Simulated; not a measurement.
# BeGe (triplet): PBE, revPBE, r2SCAN over a scan of the distance Ge1–Be2, cc-pVDZ

Aim: run BeGe (triplet) with these functionals over a scan of the distance Ge1–Be2, and hold them against the top wave-function level at the same points.

Program: an electronic-structure code, Gaussian basis. Level of theory: cc-pVDZ, all electrons in the functionals. These are calculated values, not measurements.

To be run: PBE, revPBE, r2SCAN, at 1.741 Å; 1.994 Å; 2.168 Å; 2.420 Å; 2.607 Å; 2.935 Å; 3.504 Å; 4.095 Å; 4.790 Å; 5.722 Å; 7.443 Å.

22 further runs of the same task are left out: 4 for a known fault of the program, 15 that didn't finish, 3 set aside as unsound or not needed. Runs told in other sessions of the task aren't counted.

### 1 The system

The geometry derives from a PBE0/def2-TZVP stationary point (not a proven minimum). One bond is set to the value named and the two fragments are kept rigid. No spin-orbit coupling is included. The filled d shell of Ge may be among the frozen orbitals whatever the setting's name suggests.

2 atoms, charge 0, spin multiplicity 3.

Atoms are counted from 1 here; the program's logs count them from 0.


No dispersion term is added.

The geometry shown and the zero of energy belong to the point 2.168 Å. The yardstick, FCI, and other wave-function levels (R restricted, U unrestricted, valence and pair active spaces) come from earlier runs.

### 2 PBE, 1.741 Å

in.yaml reads:

```yaml
crystal:
  periodic: [false, false, false]
  atoms:
    - {symbol: Ge, position_ang: [0.000000, 0.000000, 0.000000]}
    - {symbol: Be, position_ang: [0.000000, 0.000000, 1.741000]}
basis:
  gaussian: {orbitals: cc-pVDZ}
magnetization: {spin_polarized: true, initial_magnetization: 2}
hamiltonian: {xc: {name: PBE}}
output: {orbitals: {seedname: orbitals}}
```

On the command line:

```
> dft run in.yaml --threads 1 --pin off --events-out ev --progress --plain --max-ram 2393MiB
```

What it wrote, shortened:

```text
Functional definition: PBE
  name "PBE"
  cite "Perdew, Burke & Ernzerhof, Phys. Rev. Lett. 77, 3865 (1996) doi:10.1103/PhysRevLett.77.3865"
  parent pbe
[...]
459 factors; integrals over basis functions are off by at most 1.0e-3 eV
[...]
mean field -56904.79271904 eV, -2091.2125609709 hartree, gradient 7.4e-6 eV, S^2 2.028196; 6 other end points of the search recorded, 0 dependent functions left out
reference -56904.79274685 eV, -2091.2125619930 hartree; 19, 17 occupied and 22, 24 virtual orbitals, 459 factors
Total energy: -56904.79274685 eV, -2091.2125619930 hartree
```

Wall time 3.3 s (1 thread of Arm Neoverse V1, shared host).

From the report: ⟨S²⟩ of the determinant 2.028 (pure triplet: 2.00).

### 3 PBE, 1.994 Å

in.yaml: that of step 2 with these lines changed.

```diff
@@ -4,3 +4,3 @@
     - {symbol: Ge, position_ang: [0.000000, 0.000000, 0.000000]}
-    - {symbol: Be, position_ang: [0.000000, 0.000000, 1.741000]}
+    - {symbol: Be, position_ang: [0.000000, 0.000000, 1.994000]}
 basis:
```

Launched as before.

What it wrote, shortened:

```text
Functional definition: PBE
  name "PBE"
  cite "Perdew, Burke & Ernzerhof, Phys. Rev. Lett. 77, 3865 (1996) doi:10.1103/PhysRevLett.77.3865"
  parent pbe
[...]
459 factors; integrals over basis functions are off by at most 1.1e-3 eV
[...]
mean field -56906.01152379 eV, -2091.2573512191 hartree, gradient 4.9e-6 eV, S^2 2.041808; 6 other end points of the search recorded, 0 dependent functions left out
reference -56906.01155193 eV, -2091.2573522534 hartree; 19, 17 occupied and 22, 24 virtual orbitals, 459 factors
Total energy: -56906.01155193 eV, -2091.2573522534 hartree
```

It took 3.5 s on 1 thread of Arm Neoverse V1, shared host.

From the report: ⟨S²⟩ of the determinant 2.042 (pure triplet: 2.00).

### 4 PBE, 2.168 Å

in.yaml: that of step 3 with these lines changed.

```diff
@@ -4,3 +4,3 @@
     - {symbol: Ge, position_ang: [0.000000, 0.000000, 0.000000]}
-    - {symbol: Be, position_ang: [0.000000, 0.000000, 1.994000]}
+    - {symbol: Be, position_ang: [0.000000, 0.000000, 2.167800]}
 basis:
```

The command is unchanged.

What it wrote, shortened:

```text
Functional definition: PBE
  name "PBE"
  cite "Perdew, Burke & Ernzerhof, Phys. Rev. Lett. 77, 3865 (1996) doi:10.1103/PhysRevLett.77.3865"
  parent pbe
[...]
459 factors; integrals over basis functions are off by at most 9.3e-4 eV
[...]
mean field -56906.17320037 eV, -2091.2632927239 hartree, gradient 6.4e-6 eV, S^2 2.056124; 6 other end points of the search recorded, 0 dependent functions left out
reference -56906.17322875 eV, -2091.2632937668 hartree; 19, 17 occupied and 22, 24 virtual orbitals, 459 factors
Total energy: -56906.17322875 eV, -2091.2632937668 hartree
```

Wall time 2.8 s (1 thread of Arm Neoverse V1, shared host).

From the report: ⟨S²⟩ of the determinant 2.056 (pure triplet: 2.00).

### 5 PBE, 2.420 Å

in.yaml: that of step 4 with these lines changed.

```diff
@@ -4,3 +4,3 @@
     - {symbol: Ge, position_ang: [0.000000, 0.000000, 0.000000]}
-    - {symbol: Be, position_ang: [0.000000, 0.000000, 2.167800]}
+    - {symbol: Be, position_ang: [0.000000, 0.000000, 2.420000]}
 basis:
```

The command is unchanged.

What it wrote, shortened:

```text
Functional definition: PBE
  name "PBE"
  cite "Perdew, Burke & Ernzerhof, Phys. Rev. Lett. 77, 3865 (1996) doi:10.1103/PhysRevLett.77.3865"
  parent pbe
[...]
459 factors; integrals over basis functions are off by at most 7.9e-4 eV
[...]
mean field -56905.99974891 eV, -2091.2569185005 hartree, gradient 7.4e-6 eV, S^2 2.073136; 6 other end points of the search recorded, 0 dependent functions left out
reference -56905.99977779 eV, -2091.2569195619 hartree; 19, 17 occupied and 22, 24 virtual orbitals, 459 factors
Total energy: -56905.99977779 eV, -2091.2569195619 hartree
```

Run time: 3 s. Hardware: 1 thread of Arm Neoverse V1, shared host.

From the report: ⟨S²⟩ of the determinant 2.073 (pure triplet: 2.00).

From 2.168 Å: +16.7 kJ/mol.

### 6 PBE, 2.607 Å

in.yaml: that of step 5 with these lines changed.

```diff
@@ -4,3 +4,3 @@
     - {symbol: Ge, position_ang: [0.000000, 0.000000, 0.000000]}
-    - {symbol: Be, position_ang: [0.000000, 0.000000, 2.420000]}
+    - {symbol: Be, position_ang: [0.000000, 0.000000, 2.607000]}
 basis:
```

Launched as before.

What it wrote, shortened:

```text
Functional definition: PBE
  name "PBE"
  cite "Perdew, Burke & Ernzerhof, Phys. Rev. Lett. 77, 3865 (1996) doi:10.1103/PhysRevLett.77.3865"
  parent pbe
[...]
459 factors; integrals over basis functions are off by at most 1.1e-3 eV
[...]
mean field -56905.75423189 eV, -2091.2478959162 hartree, gradient 3.1e-6 eV, S^2 2.076984; 8 other end points of the search recorded, 0 dependent functions left out
reference -56905.75426121 eV, -2091.2478969937 hartree; 19, 17 occupied and 22, 24 virtual orbitals, 459 factors
Total energy: -56905.75426121 eV, -2091.2478969937 hartree
```

Run time: 3.9 s. Hardware: 1 thread of Arm Neoverse V1, shared host.

From the report: ⟨S²⟩ of the determinant 2.077 (pure triplet: 2.00).

From 2.168 Å: +40.4 kJ/mol.

### 7 PBE, 2.935 Å

in.yaml: that of step 6 with these lines changed.

```diff
@@ -4,3 +4,3 @@
     - {symbol: Ge, position_ang: [0.000000, 0.000000, 0.000000]}
-    - {symbol: Be, position_ang: [0.000000, 0.000000, 2.607000]}
+    - {symbol: Be, position_ang: [0.000000, 0.000000, 2.935000]}
 basis:
```

Same command.

What it wrote, shortened:

```text
Functional definition: PBE
  name "PBE"
  cite "Perdew, Burke & Ernzerhof, Phys. Rev. Lett. 77, 3865 (1996) doi:10.1103/PhysRevLett.77.3865"
  parent pbe
[...]
459 factors; integrals over basis functions are off by at most 1.2e-3 eV
[...]
mean field -56905.31452524 eV, -2091.2317369951 hartree, gradient 3.0e-6 eV, S^2 2.063278; 8 other end points of the search recorded, 0 dependent functions left out
reference -56905.31455539 eV, -2091.2317381028 hartree; 19, 17 occupied and 22, 24 virtual orbitals, 459 factors
Total energy: -56905.31455539 eV, -2091.2317381028 hartree
```

Wall time 4.8 s (1 thread of Arm Neoverse V1, shared host).

From the report: ⟨S²⟩ of the determinant 2.063 (pure triplet: 2.00).

From 2.168 Å: +82.8 kJ/mol.

### 8 PBE, 3.504 Å

in.yaml: that of step 7 with these lines changed.

```diff
@@ -4,3 +4,3 @@
     - {symbol: Ge, position_ang: [0.000000, 0.000000, 0.000000]}
-    - {symbol: Be, position_ang: [0.000000, 0.000000, 2.935000]}
+    - {symbol: Be, position_ang: [0.000000, 0.000000, 3.504000]}
 basis:
```

Same command.

What it wrote, shortened:

```text
Functional definition: PBE
  name "PBE"
  cite "Perdew, Burke & Ernzerhof, Phys. Rev. Lett. 77, 3865 (1996) doi:10.1103/PhysRevLett.77.3865"
  parent pbe
[...]
459 factors; integrals over basis functions are off by at most 9.3e-4 eV
[...]
mean field -56904.81682404 eV, -2091.2134468132 hartree, gradient 8.8e-6 eV, S^2 2.007415; 14 other end points of the search recorded, 0 dependent functions left out
reference -56904.81685584 eV, -2091.2134479817 hartree; 19, 17 occupied and 22, 24 virtual orbitals, 459 factors
Total energy: -56904.81685584 eV, -2091.2134479817 hartree
```

It took 7 s on 1 thread of Arm Neoverse V1, shared host.

From the report: ⟨S²⟩ of the determinant 2.007 (pure triplet: 2.00).

From 2.168 Å: +130.9 kJ/mol.

### 9 PBE, 4.095 Å

in.yaml: that of step 8 with these lines changed.

```diff
@@ -4,3 +4,3 @@
     - {symbol: Ge, position_ang: [0.000000, 0.000000, 0.000000]}
-    - {symbol: Be, position_ang: [0.000000, 0.000000, 3.504000]}
+    - {symbol: Be, position_ang: [0.000000, 0.000000, 4.095000]}
 basis:
```

Launched as before.

What it wrote, shortened:

```text
Functional definition: PBE
  name "PBE"
  cite "Perdew, Burke & Ernzerhof, Phys. Rev. Lett. 77, 3865 (1996) doi:10.1103/PhysRevLett.77.3865"
  parent pbe
[...]
459 factors; integrals over basis functions are off by at most 2.8e-4 eV
[...]
mean field -56904.60031992 eV, -2091.2054904338 hartree, gradient 4.0e-6 eV, S^2 2.004582; 14 other end points of the search recorded, 0 dependent functions left out
reference -56904.60035353 eV, -2091.2054916689 hartree; 19, 17 occupied and 22, 24 virtual orbitals, 459 factors
Total energy: -56904.60035353 eV, -2091.2054916689 hartree
```

Wall time 6 s (1 thread of Arm Neoverse V1, shared host).

From the report: ⟨S²⟩ of the determinant 2.005 (pure triplet: 2.00).

From 2.168 Å: +151.8 kJ/mol.

### 10 PBE, 4.790 Å

in.yaml: that of step 9 with these lines changed.

```diff
@@ -4,3 +4,3 @@
     - {symbol: Ge, position_ang: [0.000000, 0.000000, 0.000000]}
-    - {symbol: Be, position_ang: [0.000000, 0.000000, 4.095000]}
+    - {symbol: Be, position_ang: [0.000000, 0.000000, 4.790000]}
 basis:
```

The command is unchanged.

What it wrote, shortened:

```text
Functional definition: PBE
  name "PBE"
  cite "Perdew, Burke & Ernzerhof, Phys. Rev. Lett. 77, 3865 (1996) doi:10.1103/PhysRevLett.77.3865"
  parent pbe
[...]
459 factors; integrals over basis functions are off by at most 2.3e-4 eV
[...]
mean field -56904.51504777 eV, -2091.2023567398 hartree, gradient 3.8e-6 eV, S^2 2.002643; 12 other end points of the search recorded, 0 dependent functions left out
reference -56904.51508355 eV, -2091.2023580549 hartree; 19, 17 occupied and 22, 24 virtual orbitals, 459 factors
Total energy: -56904.51508355 eV, -2091.2023580549 hartree
```

Run time: 8 s. Hardware: 1 thread of Arm Neoverse V1, shared host.

From the report: ⟨S²⟩ of the determinant 2.003 (pure triplet: 2.00).

From 2.168 Å: +160.0 kJ/mol.

### 11 PBE, 5.722 Å

in.yaml: that of step 10 with these lines changed.

```diff
@@ -4,3 +4,3 @@
     - {symbol: Ge, position_ang: [0.000000, 0.000000, 0.000000]}
-    - {symbol: Be, position_ang: [0.000000, 0.000000, 4.790000]}
+    - {symbol: Be, position_ang: [0.000000, 0.000000, 5.722000]}
 basis:
```

Launched as before.

What it wrote, shortened:

```text
Functional definition: PBE
  name "PBE"
  cite "Perdew, Burke & Ernzerhof, Phys. Rev. Lett. 77, 3865 (1996) doi:10.1103/PhysRevLett.77.3865"
  parent pbe
[...]
459 factors; integrals over basis functions are off by at most 3.2e-4 eV
[...]
mean field -56904.48798328 eV, -2091.2013621383 hartree, gradient 1.4e-6 eV, S^2 2.001846; 9 other end points of the search recorded, 0 dependent functions left out
reference -56904.48802160 eV, -2091.2013635465 hartree; 19, 17 occupied and 22, 24 virtual orbitals, 459 factors
Total energy: -56904.48802160 eV, -2091.2013635465 hartree
```

It took 4.5 s on 1 thread of Arm Neoverse V1, shared host.

From the report: ⟨S²⟩ of the determinant 2.002 (pure triplet: 2.00).

From 2.168 Å: +162.6 kJ/mol.

### 12 PBE, 7.443 Å

in.yaml: that of step 11 with these lines changed.

```diff
@@ -4,3 +4,3 @@
     - {symbol: Ge, position_ang: [0.000000, 0.000000, 0.000000]}
-    - {symbol: Be, position_ang: [0.000000, 0.000000, 5.722000]}
+    - {symbol: Be, position_ang: [0.000000, 0.000000, 7.443000]}
 basis:
```

Launched as before.

What it wrote, shortened:

```text
Functional definition: PBE
  name "PBE"
  cite "Perdew, Burke & Ernzerhof, Phys. Rev. Lett. 77, 3865 (1996) doi:10.1103/PhysRevLett.77.3865"
  parent pbe
[...]
459 factors; integrals over basis functions are off by at most 1.7e-4 eV
[...]
mean field -56904.47816948 eV, -2091.2010014878 hartree, gradient 3.7e-6 eV, S^2 2.001834; 8 other end points of the search recorded, 0 dependent functions left out
reference -56904.47821210 eV, -2091.2010030539 hartree; 19, 17 occupied and 22, 24 virtual orbitals, 459 factors
Total energy: -56904.47821210 eV, -2091.2010030539 hartree
```

Wall time 6 s (1 thread of Arm Neoverse V1, shared host).

From the report: ⟨S²⟩ of the determinant 2.002 (pure triplet: 2.00).

From 2.168 Å: +163.5 kJ/mol.

### 13 revPBE, 1.741 Å

in.yaml reads:

```yaml
crystal:
  periodic: [false, false, false]
  atoms:
    - {symbol: Ge, position_ang: [0.000000, 0.000000, 0.000000]}
    - {symbol: Be, position_ang: [0.000000, 0.000000, 1.741000]}
basis:
  gaussian: {orbitals: cc-pVDZ}
magnetization: {spin_polarized: true, initial_magnetization: 2}
hamiltonian: {xc: {name: revPBE}}
```

Same command.

What it wrote, shortened:

```text
Functional definition: revPBE
  name "revPBE"
  cite "Zhang & Yang, Phys. Rev. Lett. 80, 890 (1998) doi:10.1103/PhysRevLett.80.890"
  cite "Perdew, Burke & Ernzerhof, Phys. Rev. Lett. 77, 3865 (1996) doi:10.1103/PhysRevLett.77.3865"
[...]
459 factors; integrals over basis functions are off by at most 1.0e-3 eV
[...]
mean field -56909.86540610 eV, -2091.3989787818 hartree, gradient 1.7e-5 eV, S^2 2.050561; 6 other end points of the search recorded, 0 dependent functions left out
reference -56909.86544064 eV, -2091.3989800512 hartree; 19, 17 occupied and 22, 24 virtual orbitals, 459 factors
Total energy: -56909.86544064 eV, -2091.3989800512 hartree
```

It took 3.4 s on 1 thread of Arm Neoverse V1, shared host.

From the report: ⟨S²⟩ of the determinant 2.051 (pure triplet: 2.00).

### 14 revPBE, 1.994 Å

in.yaml: that of step 13 with these lines changed.

```diff
@@ -4,3 +4,3 @@
     - {symbol: Ge, position_ang: [0.000000, 0.000000, 0.000000]}
-    - {symbol: Be, position_ang: [0.000000, 0.000000, 1.741000]}
+    - {symbol: Be, position_ang: [0.000000, 0.000000, 1.994000]}
 basis:
```

Launched as before.

What it wrote, shortened:

```text
Functional definition: revPBE
  name "revPBE"
  cite "Zhang & Yang, Phys. Rev. Lett. 80, 890 (1998) doi:10.1103/PhysRevLett.80.890"
  cite "Perdew, Burke & Ernzerhof, Phys. Rev. Lett. 77, 3865 (1996) doi:10.1103/PhysRevLett.77.3865"
[...]
459 factors; integrals over basis functions are off by at most 1.1e-3 eV
[...]
mean field -56911.12108726 eV, -2091.4451242133 hartree, gradient 2.1e-5 eV, S^2 2.063490; 6 other end points of the search recorded, 0 dependent functions left out
reference -56911.12112226 eV, -2091.4451254996 hartree; 19, 17 occupied and 22, 24 virtual orbitals, 459 factors
Total energy: -56911.12112226 eV, -2091.4451254996 hartree
```

Run time: 3.2 s. Hardware: 1 thread of Arm Neoverse V1, shared host.

From the report: ⟨S²⟩ of the determinant 2.063 (pure triplet: 2.00).

### 15 revPBE, 2.168 Å

in.yaml: that of step 14 with these lines changed.

```diff
@@ -4,3 +4,3 @@
     - {symbol: Ge, position_ang: [0.000000, 0.000000, 0.000000]}
-    - {symbol: Be, position_ang: [0.000000, 0.000000, 1.994000]}
+    - {symbol: Be, position_ang: [0.000000, 0.000000, 2.167800]}
 basis:
```

The command is unchanged.

What it wrote, shortened:

```text
Functional definition: revPBE
  name "revPBE"
  cite "Zhang & Yang, Phys. Rev. Lett. 80, 890 (1998) doi:10.1103/PhysRevLett.80.890"
  cite "Perdew, Burke & Ernzerhof, Phys. Rev. Lett. 77, 3865 (1996) doi:10.1103/PhysRevLett.77.3865"
[...]
459 factors; integrals over basis functions are off by at most 9.3e-4 eV
[...]
mean field -56911.30303325 eV, -2091.4518106054 hartree, gradient 6.7e-6 eV, S^2 2.078000; 6 other end points of the search recorded, 0 dependent functions left out
reference -56911.30306860 eV, -2091.4518119042 hartree; 19, 17 occupied and 22, 24 virtual orbitals, 459 factors
Total energy: -56911.30306860 eV, -2091.4518119042 hartree
```

Run time: 2.7 s. Hardware: 1 thread of Arm Neoverse V1, shared host.

From the report: ⟨S²⟩ of the determinant 2.078 (pure triplet: 2.00).

### 16 revPBE, 2.420 Å

in.yaml: that of step 15 with these lines changed.

```diff
@@ -4,3 +4,3 @@
     - {symbol: Ge, position_ang: [0.000000, 0.000000, 0.000000]}
-    - {symbol: Be, position_ang: [0.000000, 0.000000, 2.167800]}
+    - {symbol: Be, position_ang: [0.000000, 0.000000, 2.420000]}
 basis:
```

The command is unchanged.

What it wrote, shortened:

```text
Functional definition: revPBE
  name "revPBE"
  cite "Zhang & Yang, Phys. Rev. Lett. 80, 890 (1998) doi:10.1103/PhysRevLett.80.890"
  cite "Perdew, Burke & Ernzerhof, Phys. Rev. Lett. 77, 3865 (1996) doi:10.1103/PhysRevLett.77.3865"
[...]
459 factors; integrals over basis functions are off by at most 7.9e-4 eV
[...]
mean field -56911.15328274 eV, -2091.4463073754 hartree, gradient 3.3e-5 eV, S^2 2.093525; 6 other end points of the search recorded, 0 dependent functions left out
reference -56911.15331875 eV, -2091.4463086988 hartree; 19, 17 occupied and 22, 24 virtual orbitals, 459 factors
Total energy: -56911.15331875 eV, -2091.4463086988 hartree
```

It took 3 s on 1 thread of Arm Neoverse V1, shared host.

From the report: ⟨S²⟩ of the determinant 2.094 (pure triplet: 2.00).

From 2.168 Å: +14.4 kJ/mol.

### 17 revPBE, 2.607 Å

in.yaml: that of step 16 with these lines changed.

```diff
@@ -4,3 +4,3 @@
     - {symbol: Ge, position_ang: [0.000000, 0.000000, 0.000000]}
-    - {symbol: Be, position_ang: [0.000000, 0.000000, 2.420000]}
+    - {symbol: Be, position_ang: [0.000000, 0.000000, 2.607000]}
 basis:
```

The command is unchanged.

What it wrote, shortened:

```text
Functional definition: revPBE
  name "revPBE"
  cite "Zhang & Yang, Phys. Rev. Lett. 80, 890 (1998) doi:10.1103/PhysRevLett.80.890"
  cite "Perdew, Burke & Ernzerhof, Phys. Rev. Lett. 77, 3865 (1996) doi:10.1103/PhysRevLett.77.3865"
[...]
459 factors; integrals over basis functions are off by at most 1.1e-3 eV
[...]
mean field -56910.92227027 eV, -2091.4378178239 hartree, gradient 1.0e-5 eV, S^2 2.094688; 7 other end points of the search recorded, 0 dependent functions left out
reference -56910.92230684 eV, -2091.4378191678 hartree; 19, 17 occupied and 22, 24 virtual orbitals, 459 factors
Total energy: -56910.92230684 eV, -2091.4378191678 hartree
```

Wall time 3.9 s (1 thread of Arm Neoverse V1, shared host).

From the report: ⟨S²⟩ of the determinant 2.095 (pure triplet: 2.00).

From 2.168 Å: +36.7 kJ/mol.

### 18 revPBE, 2.935 Å

in.yaml: that of step 17 with these lines changed.

```diff
@@ -4,3 +4,3 @@
     - {symbol: Ge, position_ang: [0.000000, 0.000000, 0.000000]}
-    - {symbol: Be, position_ang: [0.000000, 0.000000, 2.607000]}
+    - {symbol: Be, position_ang: [0.000000, 0.000000, 2.935000]}
 basis:
```

The command is unchanged.

What it wrote, shortened:

```text
Functional definition: revPBE
  name "revPBE"
  cite "Zhang & Yang, Phys. Rev. Lett. 80, 890 (1998) doi:10.1103/PhysRevLett.80.890"
  cite "Perdew, Burke & Ernzerhof, Phys. Rev. Lett. 77, 3865 (1996) doi:10.1103/PhysRevLett.77.3865"
[...]
459 factors; integrals over basis functions are off by at most 1.2e-3 eV
[...]
mean field -56910.50462978 eV, -2091.4224698190 hartree, gradient 6.7e-6 eV, S^2 2.074226; 7 other end points of the search recorded, 0 dependent functions left out
reference -56910.50466736 eV, -2091.4224711999 hartree; 19, 17 occupied and 22, 24 virtual orbitals, 459 factors
Total energy: -56910.50466736 eV, -2091.4224711999 hartree
```

Run time: 4.6 s. Hardware: 1 thread of Arm Neoverse V1, shared host.

From the report: ⟨S²⟩ of the determinant 2.074 (pure triplet: 2.00).

From 2.168 Å: +77.0 kJ/mol.

### 19 revPBE, 3.504 Å

in.yaml: that of step 18 with these lines changed.

```diff
@@ -4,3 +4,3 @@
     - {symbol: Ge, position_ang: [0.000000, 0.000000, 0.000000]}
-    - {symbol: Be, position_ang: [0.000000, 0.000000, 2.935000]}
+    - {symbol: Be, position_ang: [0.000000, 0.000000, 3.504000]}
 basis:
```

The command is unchanged.

What it wrote, shortened:

```text
Functional definition: revPBE
  name "revPBE"
  cite "Zhang & Yang, Phys. Rev. Lett. 80, 890 (1998) doi:10.1103/PhysRevLett.80.890"
  cite "Perdew, Burke & Ernzerhof, Phys. Rev. Lett. 77, 3865 (1996) doi:10.1103/PhysRevLett.77.3865"
[...]
459 factors; integrals over basis functions are off by at most 9.3e-4 eV
[...]
mean field -56910.04161184 eV, -2091.4054542234 hartree, gradient 8.4e-6 eV, S^2 2.007809; 13 other end points of the search recorded, 0 dependent functions left out
reference -56910.04165143 eV, -2091.4054556782 hartree; 19, 17 occupied and 22, 24 virtual orbitals, 459 factors
Total energy: -56910.04165143 eV, -2091.4054556782 hartree
```

Run time: 7 s. Hardware: 1 thread of Arm Neoverse V1, shared host.

From the report: ⟨S²⟩ of the determinant 2.008 (pure triplet: 2.00).

From 2.168 Å: +121.7 kJ/mol.

### 20 revPBE, 4.095 Å

in.yaml: that of step 19 with these lines changed.

```diff
@@ -4,3 +4,3 @@
     - {symbol: Ge, position_ang: [0.000000, 0.000000, 0.000000]}
-    - {symbol: Be, position_ang: [0.000000, 0.000000, 3.504000]}
+    - {symbol: Be, position_ang: [0.000000, 0.000000, 4.095000]}
 basis:
```

Launched as before.

What it wrote, shortened:

```text
Functional definition: revPBE
  name "revPBE"
  cite "Zhang & Yang, Phys. Rev. Lett. 80, 890 (1998) doi:10.1103/PhysRevLett.80.890"
  cite "Perdew, Burke & Ernzerhof, Phys. Rev. Lett. 77, 3865 (1996) doi:10.1103/PhysRevLett.77.3865"
[...]
459 factors; integrals over basis functions are off by at most 2.8e-4 eV
[...]
mean field -56909.85376984 eV, -2091.3985511572 hartree, gradient 5.1e-6 eV, S^2 2.004865; 12 other end points of the search recorded, 0 dependent functions left out
reference -56909.85381165 eV, -2091.3985526939 hartree; 19, 17 occupied and 22, 24 virtual orbitals, 459 factors
Total energy: -56909.85381165 eV, -2091.3985526939 hartree
```

It took 6 s on 1 thread of Arm Neoverse V1, shared host.

From the report: ⟨S²⟩ of the determinant 2.005 (pure triplet: 2.00).

From 2.168 Å: +139.8 kJ/mol.

(Part 1 of 2 ends here.)
